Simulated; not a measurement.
Program: an electronic-structure code.

Input file:

```yaml
crystal:
  lattice:
    - [6.46951, 0.0, 0.0]
    - [-3.234755, 5.60276, 0.0]
    - [0.0, 0.0, 17.773418]
  atoms:
    - { symbol: Mo, position: [0.0, 0.0, 0.0562638] }
    - { symbol: P, position: [0.16603525, 0.33396754, 0.13569733] }
    - { symbol: Mo, position: [-0.00335425, -0.00169314, 0.22776249] }
    - { symbol: P, position: [0.17164901, 0.32829315, 0.31733411] }
    - { symbol: Mo, position: [0.0, 0.5, 0.0562638] }
    - { symbol: P, position: [0.16606639, 0.83214117, 0.1356848] }
    - { symbol: Mo, position: [-1.786e-05, 0.50017669, 0.23183963] }
    - { symbol: P, position: [0.17186279, 0.84379083, 0.31747817] }
    - { symbol: Mo, position: [0.5, 0.0, 0.0562638] }
    - { symbol: P, position: [0.66788566, 0.33394886, 0.13569191] }
    - { symbol: Mo, position: [0.5016275, -0.00166585, 0.22778667] }
    - { symbol: P, position: [0.65636245, 0.32818756, 0.31741056] }
    - { symbol: Mo, position: [0.5, 0.5, 0.0562638] }
    - { symbol: P, position: [0.66665452, 0.83335208, 0.13456811] }
    - { symbol: Mo, position: [0.50168466, 0.50337862, 0.22774892] }
    - { symbol: P, position: [0.66666696, 0.8333015, 0.31845591] }
    - { symbol: Au, position: [0.33325403, 0.16799788, 0.4110405] }
basis:
  ecutwfc: 420.0
kpoints:
  mp_grid: { grid: [4, 4, 1] }
hamiltonian:
  xc: pbesol
scf:
  occupations: { method: gaussian, width: 0.1 }
  lower_state_search: "off"
  max_iter: 75
neb:
  images: 5
  f_tol: 0.05
  initial_path: idpp
  max_iterations: 8
  spring: 10.0
  constraints: [{ sites: [0, 4, 8, 12] }]
  final_atoms:
    - { symbol: Mo, position: [0.0, 0.0, 0.0562638] }
    - { symbol: P, position: [0.16603525, 0.33396754, 0.13569733] }
    - { symbol: Mo, position: [-0.00335425, -0.00169314, 0.22776249] }
    - { symbol: P, position: [0.17164901, 0.32829315, 0.31733411] }
    - { symbol: Mo, position: [0.0, 0.5, 0.0562638] }
    - { symbol: P, position: [0.16606639, 0.83214117, 0.1356848] }
    - { symbol: Mo, position: [-1.786e-05, 0.50017669, 0.23183963] }
    - { symbol: P, position: [0.17186279, 0.84379083, 0.31747817] }
    - { symbol: Mo, position: [0.5, 0.0, 0.0562638] }
    - { symbol: P, position: [0.66788566, 0.33394886, 0.13569191] }
    - { symbol: Mo, position: [0.5016275, -0.00166585, 0.22778667] }
    - { symbol: P, position: [0.65636245, 0.32818756, 0.31741056] }
    - { symbol: Mo, position: [0.5, 0.5, 0.0562638] }
    - { symbol: P, position: [0.66665452, 0.83335208, 0.13456811] }
    - { symbol: Mo, position: [0.50168466, 0.50337862, 0.22774892] }
    - { symbol: P, position: [0.66666696, 0.8333015, 0.31845591] }
    - { symbol: Au, position: [0.33325403, 0.16799788, 0.4110405] }
  order_check: true
```

Launched with:

```bash
$ dft run input.yaml --threads 4 --pin off --max-ram 10240MiB --backend cpu --events-out ev --progress --plain --runs-dir out
```

Problem. What does the program answer?

Solution. The input was rejected before any iteration.

```
Error: invalid value for `neb.final_atoms`: is identical to crystal.atoms — the two endpoints must differ for a path to exist
```

Cost: the PBEsol path search behind this (17 atoms in its input) lasted 0.02 s of wall time on 4 threads of Intel Xeon Gold 6455B (Sapphire Rapids). The host was shared, so the time is rough. The program was a development build.
